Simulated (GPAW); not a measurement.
Runs of GPAW 26.7.0 on Ga3Se. Symmetry: Pm-3m, No. 221, cubic system. The conventional cell has a = 4.432 Å, b = 4.432 Å, c = 4.432 Å, α = 90.00°, β = 90.00°, γ = 90.00°. Around Se (site symmetry m-3m) lie 12 Ga at 3.13 Å. Ga (site symmetry 4/mmm) is surrounded by 4 Se at 3.13 Å and 8 Ga at 3.13 Å. The cell comes from a database or a generator and needn't be the stable form of this composition.

```tsv
level	gap on the mesh (eV)	pressure (GPa)	relaxed volume (Å³/atom)
PBEsol+D3(BJ)+ATM	none	0.0	19.06
PBEsol+D3(BJ)	none	0.0	18.95
PBEsol	none	-0.1	19.91
PBEsol+D3	none	0.0	(b)
PBEsol+D4	none	0.0	(a)
```

Alike in all rows: task relaxation of cell and atoms; potentials or basis PAW data sets generated in the run's folder for this functional, pw; no spin polarisation; cell relaxed; k mesh 6 × 6 × 6; cutoff (eV) 600; smearing fermi-dirac 0.05 eV.

Task: Fill in the values left out.

Result: (a) 19.13; (b) 19.39.

Caveats: the real-space grid changes only in steps as the cell moves; pairwise dispersion overbinds metals, which lowers pressure and volume (some runs).

A k mesh can miss the band edges, and the runs leave out spin-orbit coupling on Ga, Se.

A gap of «none» marks a metal or a gap under the smearing width.

Time and hardware: 5 timed runs behind this (inputs of 4 atoms) took 72 to 90 s of wall time each (median 86 s), on one thread of Arm Neoverse V1. Of these: PBEsol cell relaxation, 72 s; PBEsol+D3 cell relaxation, 85 s; PBEsol+D3(BJ) cell relaxation, 86 s; PBEsol+D4 cell relaxation, 90 s. Each time covers all that its run computed. The hosts were shared with other jobs, which can slow a run.
